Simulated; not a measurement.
**CoF (triplet): B3LYP, wB97M-V, B2PLYP over vertical spin and charge gaps, def2-QZVPP**

Aim: run CoF (triplet) with these functionals over vertical spin and charge gaps, and hold them against the top wave-function level at the same points.

Program: an electronic-structure code, Gaussian basis. Level of theory: def2-QZVPP, all electrons in the functionals, frozen cores in the correlation of double hybrids and RPA. These are calculated values, not measurements.

The runs, in order: B3LYP, wB97M-V, B2PLYP, at charge 0, triplet; charge 0, singlet; charge 0, quintet; charge 1, doublet; charge 1, quartet.

2 further runs of the same task are left out: 2 set aside as unsound or not needed.

## 1. The geometry

The geometry is a PBE0/def2-TZVP stationary point (not a proven minimum).

2 atoms, charge 0, spin multiplicity 3.

Atoms are counted from 1 here; the program's logs count them from 0.

Bond lengths: Co1–F2 1.746 Å.

No dispersion term is added; wB97M-V holds VV10 nonlocal correlation. B3LYP takes the VWN-RPA correlation.

The geometry shown and the zero of energy belong to the point charge 0, triplet. The yardstick, UCCSD(T), and other wave-function levels (R restricted, U unrestricted, valence and pair active spaces) come from earlier runs.

## 2. B3LYP, charge 0, triplet

in.yaml reads:

```yaml
crystal:
  periodic: [false, false, false]
  atoms:
    - {symbol: Co, position_ang: [0.000000, 0.000000, 0.000000]}
    - {symbol: F, position_ang: [0.000000, 0.000000, 1.746400]}
basis:
  gaussian: {orbitals: "def2-QZVPP.json"}
magnetization: {spin_polarized: true, initial_magnetization: 2}
hamiltonian: {xc: {name: B3LYP}}
```

Started as:

```bash
$ dft run in.yaml --threads 2 --pin off --events-out ev --progress --plain --max-ram 24576MiB --backend cuda --devices 0, --max-vram 18GiB
```

Log:

```text
Functional definition: B3LYP
  name "B3LYP"
  cite "Stephens, Devlin, Chabalowski & Frisch, J. Phys. Chem. 98, 11623 (1994) doi:10.1021/j100096a001"
  cite "Becke, Phys. Rev. A 38, 3098 (1988) doi:10.1103/PhysRevA.38.3098"
  cite "Lee, Yang & Parr, Phys. Rev. B 37, 785 (1988) doi:10.1103/PhysRevB.37.785"
  cite "Vosko, Wilk & Nusair, Can. J. Phys. 58, 1200 (1980) doi:10.1139/p80-159"
  parameter a0 = 0.2
  parameter ax = 0.72
  parameter ac = 0.81
  exchange = (1 - a0 - ax)*slater_x + ax*b88_x + a0*exact_x
  correlation = (1 - ac)*vwn_rpa_c + ac*lyp_c
815 factors; their error is unknown
mean field evaluation 1: about -40338.5245 eV, gradient 6.1e1 eV
mean field evaluation 2: about -39960.2256 eV, gradient 2.9e2 eV
mean field evaluation 4: about -40345.6780 eV, gradient 1.6e1 eV
mean field evaluation 8: about -40347.0267 eV, gradient 2.7e0 eV
mean field evaluation 16: about -40347.2935 eV, gradient 1.7e-2 eV
mean field evaluation 32: about -40347.3958 eV, gradient 2.6e-5 eV
mean field evaluation 64: about -40347.2457 eV, gradient 1.9e0 eV
mean field -40347.39576527 eV, -1482.7394459265 hartree, gradient 8.2e-6 eV, S^2 2.292088; 9 other end points of the search recorded, 0 dependent functions left out
reference -40347.39595774 eV, -1482.7394529996 hartree; 19, 17 occupied and 138, 140 virtual orbitals, 815 factors
Total energy: -40347.39595774 eV, -1482.7394529996 hartree
```

It took 12 s on 1 × H100 (card shared with other runs) with 2 threads of AMD EPYC 7R13, shared host; peak host memory 0.81 GiB.

From the report: ⟨S²⟩ of the determinant 2.292 (pure triplet: 2.00).

## 3. B3LYP, charge 0, singlet

Changes to in.yaml since step 2:

```diff
@@ -7,3 +7,3 @@
   gaussian: {orbitals: "def2-QZVPP.json"}
-magnetization: {spin_polarized: true, initial_magnetization: 2}
+magnetization: {spin_polarized: true, initial_magnetization: 0}
 hamiltonian: {xc: {name: B3LYP}}
```

The command is unchanged.

Log, shortened:

```text
Functional definition: B3LYP
  name "B3LYP"
  cite "Stephens, Devlin, Chabalowski & Frisch, J. Phys. Chem. 98, 11623 (1994) doi:10.1021/j100096a001"
  cite "Becke, Phys. Rev. A 38, 3098 (1988) doi:10.1103/PhysRevA.38.3098"
  cite "Lee, Yang & Parr, Phys. Rev. B 37, 785 (1988) doi:10.1103/PhysRevB.37.785"
  cite "Vosko, Wilk & Nusair, Can. J. Phys. 58, 1200 (1980) doi:10.1139/p80-159"
[...]
815 factors; their error is unknown
[...]
mean field -40346.59798948 eV, -1482.7101282071 hartree, gradient 3.6e-6 eV, S^2 1.017312; 11 other end points of the search recorded, 0 dependent functions left out
reference -40346.59818399 eV, -1482.7101353550 hartree; 18, 18 occupied and 139, 139 virtual orbitals, 815 factors
Total energy: -40346.59818399 eV, -1482.7101353550 hartree
```

Wall time 15 s (1 × H100 (card shared with other runs) with 2 threads of AMD EPYC 7R13, shared host); peak host memory 0.82 GiB.

From the report: ⟨S²⟩ of the determinant 1.017 (pure singlet: 0.00). The determinant is far from a pure spin state, so its energy mixes those of several spin states (harmless only where they are near-degenerate, as at dissociation).

From charge 0, triplet: +18.4 kcal/mol.

## 4. B3LYP, charge 0, quintet

Changes to in.yaml since step 3:

```diff
@@ -7,3 +7,3 @@
   gaussian: {orbitals: "def2-QZVPP.json"}
-magnetization: {spin_polarized: true, initial_magnetization: 0}
+magnetization: {spin_polarized: true, initial_magnetization: 4}
 hamiltonian: {xc: {name: B3LYP}}
```

The command is unchanged.

Log, shortened:

```text
Functional definition: B3LYP
  name "B3LYP"
  cite "Stephens, Devlin, Chabalowski & Frisch, J. Phys. Chem. 98, 11623 (1994) doi:10.1021/j100096a001"
  cite "Becke, Phys. Rev. A 38, 3098 (1988) doi:10.1103/PhysRevA.38.3098"
  cite "Lee, Yang & Parr, Phys. Rev. B 37, 785 (1988) doi:10.1103/PhysRevB.37.785"
  cite "Vosko, Wilk & Nusair, Can. J. Phys. 58, 1200 (1980) doi:10.1139/p80-159"
[...]
815 factors; their error is unknown
[...]
mean field -40347.00179734 eV, -1482.7249678720 hartree, gradient 2.8e-6 eV, S^2 6.002806; 8 other end points of the search recorded, 0 dependent functions left out
reference -40347.00199028 eV, -1482.7249749624 hartree; 20, 16 occupied and 137, 141 virtual orbitals, 815 factors
Total energy: -40347.00199028 eV, -1482.7249749624 hartree
```

It took 13 s on 1 × H100 (card shared with other runs) with 2 threads of AMD EPYC 7R13, shared host; peak host memory 0.81 GiB.

From the report: ⟨S²⟩ of the determinant 6.003 (pure quintet: 6.00).

From charge 0, triplet: +9.1 kcal/mol.

## 5. B3LYP, charge 1, doublet

Changes to in.yaml since step 4:

```diff
@@ -7,3 +7,4 @@
   gaussian: {orbitals: "def2-QZVPP.json"}
-magnetization: {spin_polarized: true, initial_magnetization: 4}
+total_charge: 1
+magnetization: {spin_polarized: true, initial_magnetization: 1}
 hamiltonian: {xc: {name: B3LYP}}
```

The command is unchanged.

Log, shortened:

```text
Functional definition: B3LYP
  name "B3LYP"
  cite "Stephens, Devlin, Chabalowski & Frisch, J. Phys. Chem. 98, 11623 (1994) doi:10.1021/j100096a001"
  cite "Becke, Phys. Rev. A 38, 3098 (1988) doi:10.1103/PhysRevA.38.3098"
  cite "Lee, Yang & Parr, Phys. Rev. B 37, 785 (1988) doi:10.1103/PhysRevB.37.785"
  cite "Vosko, Wilk & Nusair, Can. J. Phys. 58, 1200 (1980) doi:10.1139/p80-159"
[...]
815 factors; their error is unknown
[...]
mean field -40337.65689637 eV, -1482.3815490958 hartree, gradient 2.1e-6 eV, S^2 1.753060; 14 other end points of the search recorded, 0 dependent functions left out
reference -40337.65706735 eV, -1482.3815553790 hartree; 18, 17 occupied and 139, 140 virtual orbitals, 815 factors
Total energy: -40337.65706735 eV, -1482.3815553790 hartree
```

It took 18 s on 1 × H100 (card shared with other runs) with 2 threads of AMD EPYC 7R13, shared host; peak host memory 0.82 GiB.

From the report: ⟨S²⟩ of the determinant 1.753 (pure doublet: 0.75). The determinant is far from a pure spin state, so its energy mixes those of several spin states (harmless only where they are near-degenerate, as at dissociation).

From charge 0, triplet: +224.6 kcal/mol.

## 6. B3LYP, charge 1, quartet

Changes to in.yaml since step 5:

```diff
@@ -8,3 +8,3 @@
 total_charge: 1
-magnetization: {spin_polarized: true, initial_magnetization: 1}
+magnetization: {spin_polarized: true, initial_magnetization: 3}
 hamiltonian: {xc: {name: B3LYP}}
```

The command is unchanged.

Log, shortened:

```text
Functional definition: B3LYP
  name "B3LYP"
  cite "Stephens, Devlin, Chabalowski & Frisch, J. Phys. Chem. 98, 11623 (1994) doi:10.1021/j100096a001"
  cite "Becke, Phys. Rev. A 38, 3098 (1988) doi:10.1103/PhysRevA.38.3098"
  cite "Lee, Yang & Parr, Phys. Rev. B 37, 785 (1988) doi:10.1103/PhysRevB.37.785"
  cite "Vosko, Wilk & Nusair, Can. J. Phys. 58, 1200 (1980) doi:10.1139/p80-159"
[...]
815 factors; their error is unknown
[...]
mean field -40338.58118247 eV, -1482.4155159833 hartree, gradient 2.3e-6 eV, S^2 3.754575; 8 other end points of the search recorded, 0 dependent functions left out
reference -40338.58135520 eV, -1482.4155223312 hartree; 19, 16 occupied and 138, 141 virtual orbitals, 815 factors
Total energy: -40338.58135520 eV, -1482.4155223312 hartree
```

Run time: 16 s. Hardware: 1 × H100 (card shared with other runs) with 2 threads of AMD EPYC 7R13, shared host; peak host memory 0.82 GiB.

From the report: ⟨S²⟩ of the determinant 3.755 (pure quartet: 3.75).

From charge 0, triplet: +203.3 kcal/mol.

## 7. wB97M-V, charge 0, triplet

in.yaml reads:

```yaml
crystal:
  periodic: [false, false, false]
  atoms:
    - {symbol: Co, position_ang: [0.000000, 0.000000, 0.000000]}
    - {symbol: F, position_ang: [0.000000, 0.000000, 1.746400]}
basis:
  gaussian: {orbitals: "def2-QZVPP.json"}
magnetization: {spin_polarized: true, initial_magnetization: 2}
hamiltonian: {xc: {name: wB97M-V}}
output: {orbitals: {seedname: orbitals}}
```

The command is unchanged.

Log, shortened:

```text
Functional definition: wB97M-V
  name "wB97M-V"
  cite "Mardirossian & Head-Gordon, J. Chem. Phys. 144, 214110 (2016) doi:10.1063/1.4952647"
  cite "Becke, J. Chem. Phys. 107, 8554 (1997) doi:10.1063/1.475007"
  cite "Vydrov & Van Voorhis, J. Chem. Phys. 133, 244103 (2010) doi:10.1063/1.3521275"
  # Of w^i u^j: cxij and so on, Table III.
[...]
  gx(w, u) = 1 - cx + cx01*u + cx10*w
  gss(w, u) = css00 + css04*u^4 + css10*w + css20*w^2 + css43*w^4*u^3
  gos(w, u) = cos00 + cos10*w + (cos20 + cos21*u)*w^2 + (cos60 + cos61*u)*w^6
[...]
      + integral(e_c_pw_mod_opposite_spin*gos(b97_w_opposite, b97_u_opposite)) + vv10(b, c)
784 factors; their error is unknown
116 factors; integrals over basis functions are off by at most 1.2e-4 eV
[...]
mean field -40343.38264686 eV, -1482.5919665454 hartree, gradient 5.0e-6 eV, S^2 2.241040; 8 other end points of the search recorded, 0 dependent functions left out
reference -40343.38269357 eV, -1482.5919682616 hartree; 19, 17 occupied and 138, 140 virtual orbitals, 784 factors
Total energy: -40343.38269357 eV, -1482.5919682616 hartree
```

Wall time 21 s (1 × H100 (card shared with other runs) with 2 threads of AMD EPYC 7R13, shared host); peak host memory 0.89 GiB.

From the report: ⟨S²⟩ of the determinant 2.241 (pure triplet: 2.00).

## 8. wB97M-V, charge 0, singlet

Changes to in.yaml since step 7:

```diff
@@ -7,3 +7,3 @@
   gaussian: {orbitals: "def2-QZVPP.json"}
-magnetization: {spin_polarized: true, initial_magnetization: 2}
+magnetization: {spin_polarized: true, initial_magnetization: 0}
 hamiltonian: {xc: {name: wB97M-V}}
```

The command is unchanged.

Log, shortened:

```text
Functional definition: wB97M-V
  name "wB97M-V"
  cite "Mardirossian & Head-Gordon, J. Chem. Phys. 144, 214110 (2016) doi:10.1063/1.4952647"
  cite "Becke, J. Chem. Phys. 107, 8554 (1997) doi:10.1063/1.475007"
  cite "Vydrov & Van Voorhis, J. Chem. Phys. 133, 244103 (2010) doi:10.1063/1.3521275"
  # Of w^i u^j: cxij and so on, Table III.
[...]
  gx(w, u) = 1 - cx + cx01*u + cx10*w
  gss(w, u) = css00 + css04*u^4 + css10*w + css20*w^2 + css43*w^4*u^3
  gos(w, u) = cos00 + cos10*w + (cos20 + cos21*u)*w^2 + (cos60 + cos61*u)*w^6
[...]
      + integral(e_c_pw_mod_opposite_spin*gos(b97_w_opposite, b97_u_opposite)) + vv10(b, c)
784 factors; their error is unknown
116 factors; integrals over basis functions are off by at most 1.2e-4 eV
[...]
mean field -40342.51124656 eV, -1482.5599431748 hartree, gradient 5.3e-6 eV, S^2 1.004960; 10 other end points of the search recorded, 0 dependent functions left out
reference -40342.51129744 eV, -1482.5599450446 hartree; 18, 18 occupied and 139, 139 virtual orbitals, 784 factors
Total energy: -40342.51129744 eV, -1482.5599450446 hartree
```

Wall time 27 s (1 × H100 (card shared with other runs) with 2 threads of AMD EPYC 7R13, shared host); peak host memory 0.89 GiB.

From the report: ⟨S²⟩ of the determinant 1.005 (pure singlet: 0.00). The determinant is far from a pure spin state, so its energy mixes those of several spin states (harmless only where they are near-degenerate, as at dissociation).

From charge 0, triplet: +20.1 kcal/mol.

## 9. wB97M-V, charge 0, quintet

Changes to in.yaml since step 8:

```diff
@@ -7,3 +7,3 @@
   gaussian: {orbitals: "def2-QZVPP.json"}
-magnetization: {spin_polarized: true, initial_magnetization: 0}
+magnetization: {spin_polarized: true, initial_magnetization: 4}
 hamiltonian: {xc: {name: wB97M-V}}
```

Same command.

Log, shortened:

```text
Functional definition: wB97M-V
  name "wB97M-V"
  cite "Mardirossian & Head-Gordon, J. Chem. Phys. 144, 214110 (2016) doi:10.1063/1.4952647"
  cite "Becke, J. Chem. Phys. 107, 8554 (1997) doi:10.1063/1.475007"
  cite "Vydrov & Van Voorhis, J. Chem. Phys. 133, 244103 (2010) doi:10.1063/1.3521275"
  # Of w^i u^j: cxij and so on, Table III.
[...]
  gx(w, u) = 1 - cx + cx01*u + cx10*w
  gss(w, u) = css00 + css04*u^4 + css10*w + css20*w^2 + css43*w^4*u^3
  gos(w, u) = cos00 + cos10*w + (cos20 + cos21*u)*w^2 + (cos60 + cos61*u)*w^6
[...]
      + integral(e_c_pw_mod_opposite_spin*gos(b97_w_opposite, b97_u_opposite)) + vv10(b, c)
784 factors; their error is unknown
116 factors; integrals over basis functions are off by at most 1.2e-4 eV
[...]
mean field -40342.95953810 eV, -1482.5764175851 hartree, gradient 8.9e-6 eV, S^2 6.003509; 6 other end points of the search recorded, 0 dependent functions left out
reference -40342.95958235 eV, -1482.5764192112 hartree; 20, 16 occupied and 137, 141 virtual orbitals, 784 factors
Total energy: -40342.95958235 eV, -1482.5764192112 hartree
```

Wall time 16 s (1 × H100 (card shared with other runs) with 2 threads of AMD EPYC 7R13, shared host); peak host memory 0.88 GiB.

From the report: ⟨S²⟩ of the determinant 6.004 (pure quintet: 6.00).

From charge 0, triplet: +9.8 kcal/mol.

(Continued in part 2 of 2.)
